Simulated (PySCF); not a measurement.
# C₆H₁₈OSi₂: fields and orbitals

For C₆H₁₈OSi₂, the scripts below localise its valence orbitals, see where an electron leaves and enters and measure its response to a uniform field.

Computed with PySCF 2.14.0. Level: levels as typed in each script, gas phase, geometry from GFN2-xTB.

1 further run of the same task is left out (it didn't finish).

## Step 1: Where the work starts

27 atoms, charge 0, spin multiplicity 1.

Bond lengths: C1–Si2 1.904 Å, C1–H10 1.086 Å, C1–H11 1.086 Å, C1–H12 1.085 Å, Si2–C3 1.905 Å, Si2–C4 1.905 Å, Si2–O5 1.632 Å, C3–H13 1.086 Å, C3–H14 1.086 Å, C3–H15 1.085 Å, C4–H16 1.085 Å, C4–H17 1.086 Å, C4–H18 1.086 Å, O5–Si6 1.632 Å, Si6–C7 1.905 Å, Si6–C8 1.903 Å, Si6–C9 1.905 Å, C7–H19 1.086 Å and more. Angles: Si2–C1–H10 111.3°, Si2–C1–H11 111.2°, Si2–C1–H12 111.3°, H10–C1–H11 107.5°, H10–C1–H12 107.7°, H11–C1–H12 107.7°, C1–Si2–C3 111.2°, C1–Si2–C4 111.3°, C1–Si2–O5 106.1°, C3–Si2–C4 110.6°, C3–Si2–O5 108.7°, C4–Si2–O5 108.7°, Si2–C3–H13 111.1°, Si2–C3–H14 111.3°, Si2–C3–H15 111.7°, H13–C3–H14 107.4°, H13–C3–H15 107.6°, H14–C3–H15 107.6° and more.

Geometry (Å):

```mol
C6H18OSi2
  3D, bonds by distance, orders not assigned

 27 26  0  0  0  0  0  0  0  0999 V2000
    2.4454   -0.8282   -1.5321 C   0  0
    1.6077   -0.0160   -0.0280 Si  0  0
    2.0544    1.8319    0.0967 C   0  0
    2.0531   -0.9227    1.5872 C   0  0
    0.0001   -0.1512   -0.2766 O   0  0
   -1.6075   -0.0149   -0.0287 Si  0  0
   -2.0629    1.8347    0.0101 C   0  0
   -2.4452   -0.9041   -1.4885 C   0  0
   -2.0451   -0.8467    1.6286 C   0  0
    2.1686   -1.8742   -1.6197 H   0  0
    2.1570   -0.3363   -2.4559 H   0  0
    3.5270   -0.7786   -1.4561 H   0  0
    1.7305    2.3723   -0.7877 H   0  0
    1.5759    2.2958    0.9541 H   0  0
    3.1250    1.9795    0.1984 H   0  0
    3.1210   -0.8984    1.7796 H   0  0
    1.5549   -0.4727    2.4407 H   0  0
    1.7499   -1.9645    1.5466 H   0  0
   -1.5758    2.3424    0.8372 H   0  0
   -3.1328    1.9819    0.1183 H   0  0
   -1.7532    2.3324   -0.9039 H   0  0
   -2.1663   -0.4538   -2.4361 H   0  0
   -3.5267   -0.8612   -1.4088 H   0  0
   -2.1590   -1.9505   -1.5282 H   0  0
   -3.1144   -0.8317    1.8146 H   0  0
   -1.7235   -1.8837    1.6415 H   0  0
   -1.5598   -0.3458    2.4610 H   0  0
  1  2  8  0
  2  3  8  0
  2  4  8  0
  2  5  8  0
  5  6  8  0
  6  7  8  0
  6  8  8  0
  6  9  8  0
  1 10  8  0
  1 11  8  0
  1 12  8  0
  3 13  8  0
  3 14  8  0
  3 15  8  0
  4 16  8  0
  4 17  8  0
  4 18  8  0
  7 19  8  0
  7 20  8  0
  7 21  8  0
  8 22  8  0
  8 23  8  0
  8 24  8  0
  9 25  8  0
  9 26  8  0
  9 27  8  0
M  END
```

## Step 2: Localised orbitals (BLYP/cc-pvdz)

Contents of input.py:

```python
import numpy as np
from pyscf import gto, scf, dft, lo
from pyscf.data.elements import chemcore

def solve(mol, dm0=None, hcore=None):
    mf = (dft.UKS if mol.spin else dft.RKS)(mol, xc='blyp')
    mf.grids.level = 3
    mf = mf.density_fit(auxbasis='def2-universal-jkfit')
    mf.conv_tol, mf.max_cycle = 1e-8, 80
    if hcore is not None:
        mf.get_hcore = lambda *args: hcore
    mf.kernel(dm0)
    if not mf.converged:
        mf = mf.newton().run(mf.mo_coeff, mf.mo_occ, max_cycle=30)
    assert mf.converged, 'SCF not converged'
    return mf

mol = gto.M(atom='''
C      2.44543    -0.82815    -1.53207
Si     1.60773    -0.01599    -0.02803
C      2.05443     1.83194     0.09666
C      2.05313    -0.92273     1.58720
O      0.00010    -0.15121    -0.27661
Si    -1.60754    -0.01492    -0.02874
C     -2.06290     1.83466     0.01007
C     -2.44520    -0.90409    -1.48849
C     -2.04514    -0.84672     1.62861
H      2.16858    -1.87425    -1.61970
H      2.15697    -0.33626    -2.45592
H      3.52704    -0.77859    -1.45614
H      1.73045     2.37227    -0.78770
H      1.57587     2.29577     0.95410
H      3.12495     1.97949     0.19844
H      3.12103    -0.89838     1.77961
H      1.55486    -0.47265     2.44069
H      1.74990    -1.96453     1.54663
H     -1.57579     2.34242     0.83723
H     -3.13281     1.98189     0.11835
H     -1.75318     2.33240    -0.90389
H     -2.16630    -0.45385    -2.43610
H     -3.52675    -0.86117    -1.40878
H     -2.15898    -1.95052    -1.52823
H     -3.11438    -0.83168     1.81458
H     -1.72354    -1.88374     1.64149
H     -1.55983    -0.34579     2.46102
''', basis='cc-pvdz', charge=0, spin=0, verbose=4)
mf = solve(mol)
occ_all = mf.mo_coeff[:, mf.mo_occ > 0]
occ = occ_all[:, chemcore(mol):]
loc = lo.ibo.ibo(mol, occ, iaos=lo.iao.iao(mol, occ_all))
fock, s = mf.get_fock(), mf.get_ovlp()
ortho = lo.orth_ao(mol, 'meta_lowdin')
ortho = lo.vec_lowdin(lo.iao.iao(mol, occ_all), s)
labels = lo.iao.reference_mol(mol).ao_labels(fmt=None)
vir = lo.vvo.livvo(mol, occ_all, mf.mo_coeff[:, mf.mo_occ == 0])
both = np.hstack([loc, vir])
p = (ortho.T @ s @ both) ** 2
pop = np.array([p[[l[0] == a for l in labels]].sum(0) for a in range(mol.natm)])
spd = np.array([[p[[l[0] == a and l[2][-1] == k for l in labels]].sum(0) for k in 'spd'] for a in range(mol.natm)])
eps = np.einsum('pi,pq,qi->i', both, fock, both)
for i in np.argsort(eps):
    top = np.argsort(-pop[:, i])[:3]
    print('%3d %s %9.4f Eh ' % (i + 1, 'occ' if i < loc.shape[1] else 'vir', eps[i]), '  '.join('%s%d %.3f' % (mol.atom_symbol(a), a + 1, pop[a, i]) for a in top))
np.savez('result.npz', c=both, nocc=loc.shape[1], pop=pop, spd=spd, eps=eps, e=mf.e_tot)
```

Started as:

```bash
$ OMP_NUM_THREADS=1 python input.py
```

Log:

```text
[ENV] PYSCF_TMPDIR <dir>
[ENV] PYSCF_MAX_MEMORY 1650
[INPUT] verbose = 4
[INPUT] num. atoms = 27
[INPUT] num. electrons = 90
[INPUT] charge = 0
[INPUT] spin (= nelec alpha-beta = 2S) = 0
[INPUT] symmetry False subgroup None
[INPUT] Mole.unit = angstrom
[INPUT] Symbol           X                Y                Z      unit          X                Y                Z       unit  Magmom
[INPUT]  1 C      2.445430000000  -0.828150000000  -1.532070000000 AA    4.621192956795  -1.564976690059  -2.895192703662 Bohr   0.0
[INPUT]  2 Si     1.607730000000  -0.015990000000  -0.028030000000 AA    3.038169382247  -0.030216720732  -0.052969023272 Bohr   0.0
[INPUT]  3 C      2.054430000000   1.831940000000   0.096660000000 AA    3.882310042090   3.461864876636   0.182660927200 Bohr   0.0
[INPUT]  4 C      2.053130000000  -0.922730000000   1.587200000000 AA    3.879853398128  -1.743706986920   2.999373304910 Bohr   0.0
[INPUT]  5 O      0.000100000000  -0.151210000000  -0.276610000000 AA    0.000188972612  -0.285745487295  -0.522717143316 Bohr   0.0
[INPUT]  6 Si    -1.607540000000  -0.014920000000  -0.028740000000 AA   -3.037810334283  -0.028194713779  -0.054310728820 Bohr   0.0
[INPUT]  7 C     -2.062900000000   1.834660000000   0.010070000000 AA   -3.898316022365   3.467004931695   0.019029542074 Bohr   0.0
[INPUT]  8 C     -2.445200000000  -0.904090000000  -1.488490000000 AA   -4.620758319786  -1.708482491958  -2.812838439154 Bohr   0.0
[INPUT]  9 C     -2.045140000000  -0.846720000000   1.628610000000 AA   -3.864754486393  -1.600068904192   3.077626863728 Bohr   0.0
[INPUT] 10 H      2.168580000000  -1.874250000000  -1.619700000000 AA    4.098022279209  -3.541819188966  -3.060789403958 Bohr   0.0
[INPUT] 11 H      2.156970000000  -0.336260000000  -2.455920000000 AA    4.076082558903  -0.635439306646  -4.641016183842 Bohr   0.0
[INPUT] 12 H      3.527040000000  -0.778590000000  -1.456140000000 AA    6.665139630386  -1.471321863325  -2.751705799024 Bohr   0.0
[INPUT] 13 H      1.730450000000   2.372270000000  -0.787700000000 AA    3.270076572254   4.482940593522  -1.488537268320 Bohr   0.0
[INPUT] 14 H      1.575870000000   2.295770000000   0.954100000000 AA    2.977962707918   4.338376544993   1.802987695448 Bohr   0.0
[INPUT] 15 H      3.124950000000   1.979490000000   0.198440000000 AA    5.905299652960   3.740693966315   0.374997252159 Bohr   0.0
[INPUT] 16 H      3.121030000000  -0.898380000000   1.779610000000 AA    5.897891926551  -1.697692155787   3.362975508537 Bohr   0.0
[INPUT] 17 H      1.554860000000  -0.472650000000   2.440690000000 AA    2.938259562041  -0.893179052776   4.612235654965 Bohr   0.0
[INPUT] 18 H      1.749900000000  -1.964530000000   1.546630000000 AA    3.306831745376  -3.712423663492   2.922707116036 Bohr   0.0
[INPUT] 19 H     -1.575790000000   2.342420000000   0.837230000000 AA   -2.977811529828   4.426532268704   1.582135403270 Bohr   0.0
[INPUT] 20 H     -3.132810000000   1.981890000000   0.118350000000 AA   -5.920152900299   3.745229309014   0.223649086842 Bohr   0.0
[INPUT] 21 H     -1.753180000000   2.332400000000  -0.903890000000 AA   -3.313030047065   4.407597212936  -1.708104546733 Bohr   0.0
[INPUT] 22 H     -2.166300000000  -0.453850000000  -2.436100000000 AA   -4.093713703645  -0.857652201634  -4.603561812053 Bohr   0.0
[INPUT] 23 H     -3.526750000000  -0.861170000000  -1.408780000000 AA   -6.664591609810  -1.627375446692  -2.662208369765 Bohr   0.0
[INPUT] 24 H     -2.158980000000  -1.950520000000  -1.528230000000 AA   -4.079880908413  -3.685948600487  -2.887936155344 Bohr   0.0
[INPUT] 25 H     -3.114380000000  -0.831680000000   1.814580000000 AA   -5.885325247823  -1.571647423278   3.429059231113 Bohr   0.0
[INPUT] 26 H     -1.723540000000  -1.883740000000   1.641490000000 AA   -3.257018564733  -3.559752689888   3.101966536212 Bohr   0.0
[INPUT] 27 H     -1.559830000000  -0.345790000000   2.461020000000 AA   -2.947651500880  -0.653448396613   4.650653787077 Bohr   0.0

nuclear repulsion = 676.332847168066
number of shells = 99
number of NR pGTOs = 390
number of NR cGTOs = 224
basis = cc-pvdz
ecp = {}

******** <class 'pyscf.df.df_jk.DFRKS'> ********
method = DFRKS
initial guess = minao
damping factor = 0
level_shift factor = 0
DIIS = <class 'pyscf.scf.diis.CDIIS'>
diis_start_cycle = 1
diis_space = 8
diis_damp = 0
SCF conv_tol = 1e-08
SCF conv_tol_grad = None
SCF max_cycles = 80
direct_scf = False
XC library pyscf.dft.libxc version 7.0.0
    S. Lehtola, C. Steigemann, M. J.T. Oliveira, and M. A.L. Marques.,  SoftwareX 7, 1–5 (2018)
XC functionals = blyp
    A. D. Becke.,  Phys. Rev. A 38, 3098 (1988)
    C. Lee, W. Yang, and R. G. Parr.,  Phys. Rev. B 37, 785 (1988)
    B. Miehlich, A. Savin, H. Stoll, and H. Preuss.,  Chem. Phys. Lett. 157, 200 (1989)
radial grids:
    Treutler-Ahlrichs [JCP 102, 346 (1995); DOI:10.1063/1.469408] (M4) radial grids

becke partition: Becke, JCP 88, 2547 (1988); DOI:10.1063/1.454033
pruning grids: <function nwchem_prune at 0x76c3ff053600>
grids dens level: 3
symmetrized grids: False
atomic radii adjust function: <function treutler_atomic_radii_adjust at 0x76c3ff053ba0>
small_rho_cutoff = 0
Set gradient conv threshold to 0.0001
Initial guess from minao.
tot grids = 313696
init E= -893.743534325706
  HOMO = -0.342512032774105  LUMO = -0.0293633157593929  gap/eV = 8.52121
cycle= 1 E= -893.195828398833  delta_E= 0.548  |g|= 1.33  |ddm|= 4.53
  HOMO = -0.0314236642152354  LUMO = 0.0616230016235613  gap/eV = 2.53193
cycle= 2 E= -892.237634416957  delta_E= 0.958  |g|= 2.43  |ddm|= 3.82
  HOMO = -0.22997077253624  LUMO = 0.0186111677015868  gap/eV = 6.76426
cycle= 3 E= -893.553681060439  delta_E= -1.32  |g|= 0.506  |ddm|= 3.07
  HOMO = -0.225357474311431  LUMO = 0.0184130752962788  gap/eV = 6.63333
cycle= 4 E= -893.610859523414  delta_E= -0.0572  |g|= 0.0699  |ddm|= 0.489
  HOMO = -0.217521565422097  LUMO = 0.0210963957577674  gap/eV = 6.49313
cycle= 5 E= -893.611912385537  delta_E= -0.00105  |g|= 0.0205  |ddm|= 0.0831
  HOMO = -0.220311357821363  LUMO = 0.0202535048794297  gap/eV = 6.54610
cycle= 6 E= -893.612058217806  delta_E= -0.000146  |g|= 0.00438  |ddm|= 0.0295
  HOMO = -0.220350202047615  LUMO = 0.0202764156327362  gap/eV = 6.54778
cycle= 7 E= -893.61206278622  delta_E= -4.57e-06  |g|= 0.000526  |ddm|= 0.0045
  HOMO = -0.220394971482007  LUMO = 0.0202582183483422  gap/eV = 6.54851
cycle= 8 E= -893.612062842683  delta_E= -5.65e-08  |g|= 0.000246  |ddm|= 0.000758
  HOMO = -0.220389638144856  LUMO = 0.020260122294081  gap/eV = 6.54841
cycle= 9 E= -893.612062859152  delta_E= -1.65e-08  |g|= 6.74e-05  |ddm|= 0.000291
  HOMO = -0.220390893869243  LUMO = 0.0202598983572213  gap/eV = 6.54844
cycle= 10 E= -893.612062860313  delta_E= -1.16e-09  |g|= 1.64e-05  |ddm|= 7.37e-05
  HOMO = -0.22039216174829  LUMO = 0.0202596333020386  gap/eV = 6.54847
Extra cycle  E= -893.612062860234  delta_E= 7.91e-11  |g|= 2.51e-05  |ddm|= 4.02e-05
converged SCF energy = -893.612062860234
 Iterative localization: IB/P4/2x2, 8 iter; Final gradient 3.07e-09
 Iterative localization: IB/P4/2x2, 12 iter; Final gradient 1.33e-09
  1 occ   -0.6405 Eh  O5 0.782  Si2 0.206  Si6 0.003
  8 occ   -0.6404 Eh  O5 0.782  Si6 0.206  Si2 0.003
 19 occ   -0.4136 Eh  C9 0.565  H25 0.425  Si6 0.010
 16 occ   -0.4135 Eh  C4 0.565  H16 0.425  Si2 0.009
 15 occ   -0.4135 Eh  C3 0.565  H15 0.425  Si2 0.009
 22 occ   -0.4135 Eh  C7 0.565  H20 0.425  Si6 0.009
  2 occ   -0.4122 Eh  C9 0.566  H27 0.425  Si6 0.008
 11 occ   -0.4122 Eh  C3 0.566  H14 0.425  Si2 0.008
  6 occ   -0.4121 Eh  C4 0.566  H17 0.425  Si2 0.008
  4 occ   -0.4121 Eh  C7 0.566  H19 0.425  Si6 0.008
 18 occ   -0.4115 Eh  C8 0.564  H23 0.426  Si6 0.009
 17 occ   -0.4115 Eh  C1 0.564  H12 0.426  Si2 0.009
 14 occ   -0.4112 Eh  C9 0.568  H26 0.423  Si6 0.008
 20 occ   -0.4112 Eh  C4 0.568  H18 0.423  Si2 0.008
  3 occ   -0.4112 Eh  C3 0.568  H13 0.423  Si2 0.008
 13 occ   -0.4111 Eh  C7 0.568  H21 0.423  Si6 0.008
  7 occ   -0.4095 Eh  C8 0.568  H24 0.423  Si6 0.008
 21 occ   -0.4095 Eh  C8 0.568  H22 0.423  Si6 0.008
  5 occ   -0.4095 Eh  C1 0.568  H10 0.423  Si2 0.008
 12 occ   -0.4095 Eh  C1 0.568  H11 0.423  Si2 0.008
  9 occ   -0.3506 Eh  C4 0.647  Si2 0.344  H11 0.002
 25 occ   -0.3505 Eh  C3 0.647  Si2 0.344  H18 0.002
 27 occ   -0.3505 Eh  C9 0.647  Si6 0.344  H21 0.002
 28 occ   -0.3505 Eh  C7 0.647  Si6 0.344  H24 0.002
 10 occ   -0.3500 Eh  C8 0.645  Si6 0.345  H27 0.002
 26 occ   -0.3500 Eh  C1 0.645  Si2 0.345  H14 0.002
 23 occ   -0.2977 Eh  O5 0.923  Si6 0.029  Si2 0.029
 24 occ   -0.2776 Eh  O5 0.918  Si6 0.031  Si2 0.031
 35 vir    0.2110 Eh  Si2 0.772  O5 0.188  C3 0.010
 30 vir    0.2110 Eh  Si6 0.772  O5 0.188  C9 0.010
 46 vir    0.2167 Eh  Si6 0.616  C9 0.332  O5 0.035
 36 vir    0.2168 Eh  Si2 0.616  C3 0.332  O5 0.035
 50 vir    0.2169 Eh  Si2 0.616  C4 0.332  O5 0.035
 51 vir    0.2169 Eh  Si6 0.616  C7 0.332  O5 0.035
 38 vir    0.2212 Eh  Si2 0.619  C1 0.333  O5 0.031
 33 vir    0.2212 Eh  Si6 0.619  C8 0.333  O5 0.031
 54 vir    0.3113 Eh  H25 0.569  C9 0.429  O5 0.002
 29 vir    0.3113 Eh  H15 0.569  C3 0.429  O5 0.002
 37 vir    0.3114 Eh  H16 0.569  C4 0.429  O5 0.002
 39 vir    0.3114 Eh  H20 0.569  C7 0.429  O5 0.002
 32 vir    0.3117 Eh  H14 0.569  C3 0.428  C1 0.002
 31 vir    0.3117 Eh  H27 0.569  C9 0.428  C8 0.002
 49 vir    0.3118 Eh  H26 0.570  C9 0.427  C7 0.002
 47 vir    0.3118 Eh  H19 0.569  C7 0.428  C8 0.002
 45 vir    0.3119 Eh  H18 0.570  C4 0.427  C3 0.002
 53 vir    0.3119 Eh  H13 0.570  C3 0.427  C4 0.002
 40 vir    0.3119 Eh  H17 0.569  C4 0.428  C1 0.002
 41 vir    0.3119 Eh  H21 0.570  C7 0.427  C9 0.002
 52 vir    0.3131 Eh  H12 0.568  C1 0.430  O5 0.002
 44 vir    0.3131 Eh  H23 0.568  C8 0.430  O5 0.002
 34 vir    0.3134 Eh  H11 0.571  C1 0.427  C4 0.002
 43 vir    0.3135 Eh  H10 0.571  C1 0.427  C3 0.002
 42 vir    0.3135 Eh  H24 0.571  C8 0.427  C7 0.002
 48 vir    0.3135 Eh  H22 0.571  C8 0.427  C9 0.002
```

Run time: 1.7 min. Hardware: 1 thread of Intel Xeon Platinum 8259CL at 2.50GHz (Skylake/Cascade Lake), shared host; peak memory 0.81 GiB.

## Step 3: Post-processing

Intrinsic bond orbitals (IBO), occupied:

- σ bond O5–Si2 (O5 78 %, Si2 21 %; −17.4 eV)
- σ bond O5–Si6 (O5 78 %, Si6 21 %; −17.4 eV)
- σ bond C9–H25 (C9 56 %, H25 42 %; −11.2 eV)
- σ bond C4–H16 (C4 56 %, H16 42 %; −11.2 eV)
- σ bond C3–H15 (C3 56 %, H15 42 %; −11.2 eV)
- σ bond C7–H20 (C7 56 %, H20 42 %; −11.2 eV)
- σ bond C9–H27 (C9 57 %, H27 42 %; −11.2 eV)
- σ bond C3–H14 (C3 57 %, H14 42 %; −11.2 eV)
- σ bond C4–H17 (C4 57 %, H17 42 %; −11.2 eV)
- σ bond C7–H19 (C7 57 %, H19 42 %; −11.2 eV)
- σ bond C8–H23 (C8 56 %, H23 43 %; −11.2 eV)
- σ bond C1–H12 (C1 56 %, H12 43 %; −11.2 eV)
- σ bond C9–H26 (C9 57 %, H26 42 %; −11.2 eV)
- σ bond C4–H18 (C4 57 %, H18 42 %; −11.2 eV)
- σ bond C3–H13 (C3 57 %, H13 42 %; −11.2 eV)
- σ bond C7–H21 (C7 57 %, H21 42 %; −11.2 eV)
- σ bond C8–H24 (C8 57 %, H24 42 %; −11.1 eV)
- σ bond C8–H22 (C8 57 %, H22 42 %; −11.1 eV)
- σ bond C1–H10 (C1 57 %, H10 42 %; −11.1 eV)
- σ bond C1–H11 (C1 57 %, H11 42 %; −11.1 eV)
- σ bond C4–Si2 (C4 65 %, Si2 34 %; −9.5 eV)
- σ bond C3–Si2 (C3 65 %, Si2 34 %; −9.5 eV)
- σ bond C9–Si6 (C9 65 %, Si6 34 %; −9.5 eV)
- σ bond C7–Si6 (C7 65 %, Si6 34 %; −9.5 eV)

[end of part 1 of 3]
